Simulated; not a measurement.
# IrRu (P-6m2): notebook

The runs below take IrRu through single point, equation of state, with r2SCAN.

Program: an electronic-structure code. These are calculated values, not measurements. Logs are shortened: lines on timing, memory, paths and dates and some standing lists are left out, and cuts for length are marked.

### 1 The crystal as given

It takes space group P-6m2 (No. 187, hexagonal). Conventional cell: a = 2.725 Å, b = 2.725 Å, c = 4.331 Å, α = 90.00°, β = 90.00°, γ = 120.00°. Ir (site symmetry -6m2) is surrounded by 6 Ru at 2.68 Å and 6 Ir at 2.72 Å. Ru (site symmetry -6m2) has 6 Ir at 2.68 Å and 6 Ru at 2.72 Å as nearest neighbours.

The cell comes from a database or a generator and needn't be the stable form of this composition.

### 2 Single point, r2SCAN, 13.09 Å³/atom (volume scaled by 0.94)

Input file input.yaml:

```yaml
crystal:
  lattice:
    - [2.6692850454, 0.0, 0.0]
    - [-1.3346425227, 2.3116686592, 0.0]
    - [0.0, 0.0, 4.2422912537]
  atoms:
    - { symbol: Ir, position: [0.0, 0.0, 0.5] }
    - { symbol: Ru, position: [0.6666666667, 0.3333333333, 0.0] }
hamiltonian:
  xc: r2scan
  pseudopotentials: { kind: paw }
kpoints:
  mp_grid: { grid: [11, 11, 6] }
scf:
  occupations: { method: fermi_dirac, width: 0.05 }
output:
  forces: true
  stress: true
  eigenvalues: true
```

Potentials or basis: built-in PAW.

Run with:

```bash
$ dft run input.yaml --threads 2 --pin off --max-ram 5632MiB --backend cpu --events-out ev --progress --plain --runs-dir out
```

The log of the run:

```text
Warning: RAYON_NUM_THREADS=2 ignored (pool sized by the plan → 2); use --threads N
Engine: dft, x86_64-unknown-linux-gnu
Pseudopotentials: kind: paw
Pseudopotential: Ir, paw, valence charge 17, recommended cutoff 500 eV (meta_gga), Ir.paw
Pseudopotential: Ru, paw, valence charge 16, recommended cutoff 500 eV (meta_gga), Ru.paw
Functional definition: r2SCAN
  parameter k0 = 0.174
  parameter k1 = 0.065
  parameter a1 = 4.9479
  exchange = r2scan_x(k0 = k0, k1 = k1, a1 = a1)
  correlation = r2scan_c
Crystal: 2 atoms, lattice volume = 26.177 Å³
Basis set: ecut = 500 eV, 687 PW (Γ), exchange–correlation on 80×80×128 points (64 copies of the dense FFT grid, shifted against one another)
Bands: 21, of which v1, the nominal top of the filled ones, is band 17 counted from 1 (16 counted from 0)
Symmetry: 12 space group operations
Space group: P-6m2 (ITA 187), of the structure as read, at distance tolerance 3.0e-5 Å
k-points: 64 of 726 (time reversal used)
Non-local potential: Ir, projectors of the file, l = 0: 3, l = 1: 2, l = 2: 2, l = 3: 1
Non-local potential: Ru, projectors of the file, l = 0: 3, l = 1: 2, l = 2: 2, l = 3: 1
PAW form: soft (Blöchl's): semilocal exchange-correlation on the pseudo side does not see the compensation charge
PAW frozen core: Ir, regenerated for the run's functional (the file was generated under x = pbe(κ = 0.804, μ = 0.2195149727645171), c = pbe(β = 0.06672455060314922))
PAW frozen core: Ru, regenerated for the run's functional (the file was generated under x = pbe(κ = 0.804, μ = 0.2195149727645171), c = pbe(β = 0.06672455060314922))
PAW one-centre angular grid: Ir, 590 points (default); XC on 160 Gauss nodes
PAW one-centre angular grid: Ru, 590 points (default); XC on 160 Gauss nodes
Initial density: superposition of atomic densities (neutral atoms: chi_scale 0, normalization atom), corrected by the library's trained network
Initial wavefunctions: pseudopotential atomic-orbital guess
Functional: x = r2scan, c = r2scan; τ floored in thin density (d = 2e-4 eV/Å³)
SCF iter   1: F=—  HF=-17839.377159 eV  |F-HF|=—  |Δ(HF+E_count)|=         —  Δρ=2.06e-2  dr2=1.52e-1  dr2_τ=7.15e-2  ethr=1.77e-3  ⟨swp⟩=5.2  Hψ=5554  notcnv=0
preconditioner: auto → none  [metal: Δε(μ)=0.111 eV  Ē_g=8.834 eV  σ=0.050 eV  W_gap=0.44  n_scr=8 (ndim 8)  ℏωp=29.9 eV  f_vac=0.000  D(μ)=1.17/eV (n_scr^D=8)  sad-step TF]
SCF iter   2: F=—  HF=-17839.405641 eV  |F-HF|=—  |Δ(HF+E_count)|=   2.85e-2  Δρ=8.19e-3  dr2=1.63e-2  dr2_τ=1.16e-2  ethr=4.59e-4  ⟨swp⟩=2.0  Hψ=2104  notcnv=0  defer=1
SCF iter   3: F=—  HF=-17839.408457 eV  |F-HF|=—  |Δ(HF+E_count)|=   2.82e-3  Δρ=4.35e-3  dr2=2.05e-3  dr2_τ=2.32e-4  ethr=4.94e-5  ⟨swp⟩=2.1  Hψ=2429  notcnv=0  defer=1
SCF iter   4: F=—  HF=-17839.410768 eV  |F-HF|=—  |Δ(HF+E_count)|=   2.31e-3  Δρ=1.29e-3  dr2=7.54e-4  dr2_τ=6.76e-5  ethr=6.21e-6  ⟨swp⟩=2.0  Hψ=2020  notcnv=0  defer=1
SCF iter   5: F=—  HF=-17839.410828 eV  |F-HF|=—  |Δ(HF+E_count)|=   6.03e-5  Δρ=4.97e-4  dr2=9.02e-5  dr2_τ=1.21e-6  ethr=2.28e-6  ⟨swp⟩=1.1  Hψ=1349  notcnv=0  defer=1
SCF iter   6: F=—  HF=-17839.410857 eV  |F-HF|=—  |Δ(HF+E_count)|=   2.88e-5  Δρ=1.10e-4  dr2=4.66e-6  dr2_τ=1.85e-7  ethr=2.73e-7  ⟨swp⟩=2.1  Hψ=1808  notcnv=0  defer=1
SCF iter   7: F=—  HF=-17839.410859 eV  |F-HF|=—  |Δ(HF+E_count)|=   2.21e-6  Δρ=2.06e-5  dr2=1.02e-7  dr2_τ=2.53e-8  ethr=3.03e-10  ⟨swp⟩=4.1  Hψ=6396  notcnv=0
SCF iter   8: F=-17839.410859 eV  HF=-17839.410859 eV  |F-HF|=4.37e-11  |Δ(HF+E_count)|=   2.43e-8  Δρ=5.06e-6  dr2=6.92e-9  dr2_τ=8.12e-10  ethr=3.03e-10  ⟨swp⟩=4.1  Hψ=4383  notcnv=0
SCF 1 converged in 8 iterations: F = -17839.410859 eV  dr2 = 6.92e-9
SCF converged after 8 iterations
Free energy (F): -17839.410859 eV
Harris-Foulkes:  -17839.410859 eV  (|F-HF|=4.37e-11)
Internal energy: -17839.400868 eV  (E = F + TS)
E sigma→0 (E₀):  -17839.405864 eV
Entropy (-TS):   -0.009991 eV (-4.996 meV/atom)
Fermi energy:    26.528879 eV
--- Per-component energies (eV) ---
  E_band       = -118.268173
  E_kinetic    = 1142.881133
  E_local      = -2199.142286  (includes V_loc(G=0)·N_el)
  E_nonlocal   = 417.504431
  E_hartree    = 776.533839
  E_xc         = -441.754038
  E_vxc        = -603.491067  (∫ρ·V_xc dr)
  E_paw        = -12729.100243  (= ΣΔE_a)
  E_vpaw       = -468.710590  (= ΣTr[D̂ρ^β])
  E_aug_tail   = 0.000069  (compensation charges beyond the density's cutoff)
  E_vtau       = 39.620001  (kinetic-family band-sum trace: ∫τ·v_τ [+ j·A + Jᵃ·Aᵃ] dr)
  E_ewald      = -4805.695925
  E_core_change = -0.627849  (= ΣΔE_core)
  E_smearing   = -0.009991  (= −TS)
  E_closure    = 0.000000  (closes the sum)
  Σ components = -17839.410859   (vs F -17839.410859, Δ=0.00e0)
--- Forces (eV/Å), atoms counted from 1 ---
  atom   1  Ir    -0.00000000    -0.00000000     0.00000000
  atom   2  Ru     0.00000000     0.00000000     0.00000000
  max |Σ_I F_I| component: 1.85e-17 eV/Å
--- Stress (GPa, compression-positive) ---
       23.552850       0.000000       0.000000
        0.000000      23.552850       0.000000
        0.000000       0.000000      22.811765
  P = ⅓ Tr σ = 23.3058 GPa (233.058 kbar)
--- Band table (eV; the first three rows and the last of 64) ---
  k-point 0: bands = ["-68.6867", "-49.1049", "-25.0651", "-24.5697", "-24.5697", "-18.3527", "-17.7958", "-17.7958", "15.4861", "18.5536", "22.4143", "22.4143", "22.9185", "23.7820", "23.7820", "24.1070", "24.1070", "26.7028", "27.2346", "27.2346", "36.4308"]
  k-point 1: bands = ["-68.6866", "-49.1053", "-25.0526", "-24.5694", "-24.5694", "-18.3743", "-17.7963", "-17.7963", "15.7802", "18.7004", "22.2839", "22.2839", "22.7394", "23.4744", "23.4744", "24.6305", "24.6305", "25.6249", "27.2434", "27.2434", "37.8935"]
  k-point 2: bands = ["-68.6866", "-49.1062", "-25.0277", "-24.5690", "-24.5690", "-18.4178", "-17.7972", "-17.7972", "16.4747", "19.0945", "22.1316", "22.1316", "22.3236", "23.0727", "23.0727", "23.7005", "25.5378", "25.5378", "27.0680", "27.0680", "40.2444"]
  k-point 63: bands = ["-68.6158", "-48.9521", "-25.1914", "-25.0378", "-24.9133", "-18.5005", "-18.3300", "-18.2508", "19.8649", "19.9153", "20.8800", "21.0948", "22.1087", "22.9437", "24.3292", "24.6890", "27.1897", "27.4332", "34.1382", "34.2913", "35.5963"]
```

Run time: 5.3 s. Hardware: 2 threads of Intel Xeon at 2.70GHz, shared host; peak memory 0.42 GiB.

Results:

```yaml
Free_energy: -17839.4109 eV
Pressure: 23.3 GPa
Band_gap_on_the_k_mesh: none (metal or under the smearing width)
```

Caveat: the PAW data sets come from PBE, with cores solved anew for the run's functional, which leaves a small shift of forces and pressure.

### 3 Single point, r2SCAN, 13.37 Å³/atom (volume scaled by 0.96)

input.yaml, as its differences from that of step 2:

```diff
@@ -2,5 +2,5 @@
   lattice:
-    - [2.6692850454, 0.0, 0.0]
-    - [-1.3346425227, 2.3116686592, 0.0]
-    - [0.0, 0.0, 4.2422912537]
+    - [2.6880834467, 0.0, 0.0]
+    - [-1.3440417234, 2.3279485524, 0.0]
+    - [0.0, 0.0, 4.2721675286]
   atoms:
```

Potentials or basis: built-in PAW.

Run with:

```bash
$ dft run input.yaml --threads 2 --pin off --max-ram 5632MiB --backend cpu --events-out ev --progress --plain --runs-dir out
```

Wall time 5.2 s (2 threads of Intel Xeon at 2.70GHz, shared host); peak memory 0.42 GiB.

It converged, with:

* Free energy: -17839.4752 eV
* Pressure: 13.9 GPa
* Band gap on the k mesh: none (metal or under the smearing width)

Caveat: the PAW data sets come from PBE, with cores solved anew for the run's functional, which leaves a small shift of forces and pressure.

### 4 Single point, r2SCAN, 13.65 Å³/atom (volume scaled by 0.98)

input.yaml, as its differences from that of step 3:

```diff
@@ -2,5 +2,5 @@
   lattice:
-    - [2.6880834467, 0.0, 0.0]
-    - [-1.3440417234, 2.3279485524, 0.0]
-    - [0.0, 0.0, 4.2721675286]
+    - [2.7066225391, 0.0, 0.0]
+    - [-1.3533112696, 2.3440038773, 0.0]
+    - [0.0, 0.0, 4.301631684]
   atoms:
@@ -19 +19,5 @@
   eigenvalues: true
+  write_density: true
+  write_potential: true
+  elf: true
+  volumetric_format: npy
```

Run with:

```bash
$ dft run input.yaml --threads 2 --pin off --max-ram 5632MiB --backend cpu --events-out ev --progress --plain --runs-dir out
```

Wall time 6.4 s (2 threads of Intel Xeon at 2.70GHz, shared host); peak memory 0.43 GiB.

Results (log left out):

```
Free energy            : -17839.5085 eV
Pressure               : 5.5 GPa
Band gap on the k mesh : none (metal or under the smearing width)
```

Caveat: the PAW data sets come from PBE, with cores solved anew for the run's functional, which leaves a small shift of forces and pressure.

### 5 Single point, r2SCAN, 13.92 Å³/atom

Input file input.yaml:

```yaml
crystal:
  lattice:
    - [2.724911084, 0.0, 0.0]
    - [-1.362455542, 2.3598422218, 0.0]
    - [0.0, 0.0, 4.3306976446]
  atoms:
    - { symbol: Ir, position: [0.0, 0.0, 0.5] }
    - { symbol: Ru, position: [0.6666666667, 0.3333333333, 0.0] }
hamiltonian:
  xc: r2scan
  pseudopotentials: { kind: paw }
kpoints:
  mp_grid: { grid: [11, 11, 6] }
scf:
  occupations: { method: fermi_dirac, width: 0.05 }
output:
  forces: true
  stress: true
  eigenvalues: true
```

Run with:

```bash
$ dft run input.yaml --threads 2 --pin off --max-ram 5632MiB --backend cpu --events-out ev --progress --plain --runs-dir out
```

It took 5.1 s on 2 threads of Intel Xeon at 2.70GHz, shared host; peak memory 0.43 GiB.

The run converged. Its results:

| Quantity | Value |
| --- | --- |
| Free energy | -17839.5144 eV |
| Pressure | -1.9 GPa |
| Band gap on the k mesh | none (metal or under the smearing width) |

Caveat: the PAW data sets come from PBE, with cores solved anew for the run's functional, which leaves a small shift of forces and pressure.

### 6 Single point, r2SCAN, 14.20 Å³/atom (volume scaled by 1.02)

input.yaml, as its differences from that of step 5:

```diff
@@ -2,5 +2,5 @@
   lattice:
-    - [2.724911084, 0.0, 0.0]
-    - [-1.362455542, 2.3598422218, 0.0]
-    - [0.0, 0.0, 4.3306976446]
+    - [2.7429573787, 0.0, 0.0]
+    - [-1.3714786893, 2.3754707714, 0.0]
+    - [0.0, 0.0, 4.3593785973]
   atoms:
```

Potentials or basis: built-in PAW.

Run with:

```bash
$ dft run input.yaml --threads 2 --pin off --max-ram 5632MiB --backend cpu --events-out ev --progress --plain --runs-dir out
```

It took 5.5 s on 2 threads of Intel Xeon at 2.70GHz, shared host; peak memory 0.46 GiB.

The run converged. Its results:

* Free energy: -17839.4960 eV
* Pressure: -8.5 GPa
* Band gap on the k mesh: none (metal or under the smearing width)

Caveat: the PAW data sets come from PBE, with cores solved anew for the run's functional, which leaves a small shift of forces and pressure.

### 7 Single point, r2SCAN, 14.48 Å³/atom (volume scaled by 1.04)

input.yaml, as its differences from that of step 6:

```diff
@@ -2,5 +2,5 @@
   lattice:
-    - [2.7429573787, 0.0, 0.0]
-    - [-1.3714786893, 2.3754707714, 0.0]
-    - [0.0, 0.0, 4.3593785973]
+    - [2.7607692893, 0.0, 0.0]
+    - [-1.3803846447, 2.3908963385, 0.0]
+    - [0.0, 0.0, 4.3876870437]
   atoms:
```

Run with:

```bash
$ dft run input.yaml --threads 2 --pin off --max-ram 5632MiB --backend cpu --events-out ev --progress --plain --runs-dir out
```

It took 5.4 s on 2 threads of Intel Xeon at 2.70GHz, shared host; peak memory 0.46 GiB.

It converged, with:

```yaml
Free_energy: -17839.4560 eV
Pressure: -14.4 GPa
Band_gap_on_the_k_mesh: none (metal or under the smearing width)
```

Caveat: the PAW data sets come from PBE, with cores solved anew for the run's functional, which leaves a small shift of forces and pressure.

### 8 Single point, r2SCAN, 14.76 Å³/atom (volume scaled by 1.06)

input.yaml, as its differences from that of step 7:

```diff
@@ -2,5 +2,5 @@
   lattice:
-    - [2.7607692893, 0.0, 0.0]
-    - [-1.3803846447, 2.3908963385, 0.0]
-    - [0.0, 0.0, 4.3876870437]
+    - [2.7783542812, 0.0, 0.0]
+    - [-1.3891771406, 2.4061253882, 0.0]
+    - [0.0, 0.0, 4.4156348485]
   atoms:
```

Run with:

```bash
$ dft run input.yaml --threads 2 --pin off --max-ram 5632MiB --backend cpu --events-out ev --progress --plain --runs-dir out
```

Run time: 7.3 s. Hardware: 2 threads of Intel Xeon at 2.70GHz, shared host; peak memory 0.47 GiB.

The run converged. Its results:

```yaml
Free_energy: -17839.3969 eV
Pressure: -19.5 GPa
Band_gap_on_the_k_mesh: none (metal or under the smearing width)
```

Caveat: the PAW data sets come from PBE, with cores solved anew for the run's functional, which leaves a small shift of forces and pressure.

### 9 Equation of state, r2SCAN

Potentials or basis: built-in PAW.

No new run: the results of the series are fitted here.

What came out:

```yaml
Equilibrium_volume: 13.85 Å³/atom
Bulk_modulus_at_fixed_shape_and_positions: 359 GPa
Pressure_derivative_of_the_bulk_modulus: 5.0
```

Energy against volume, from the lowest point:
| volume (Å³/atom) | energy (meV/atom) |
| --- | --- |
| 13.089 | 51.79 |
| 13.367 | 19.64 |
| 13.645 | 2.96 |
| 13.924 | 0.00 |
| 14.202 | 9.22 |
| 14.481 | 29.23 |
| 14.759 | 58.80 |

Caveat: the cell was scaled at fixed shape and fractional positions, which overstates the stiffness of a crystal with free parameters, most of all of layers and chains; the PAW data sets were made with another functional, which shifts forces and pressure a little.
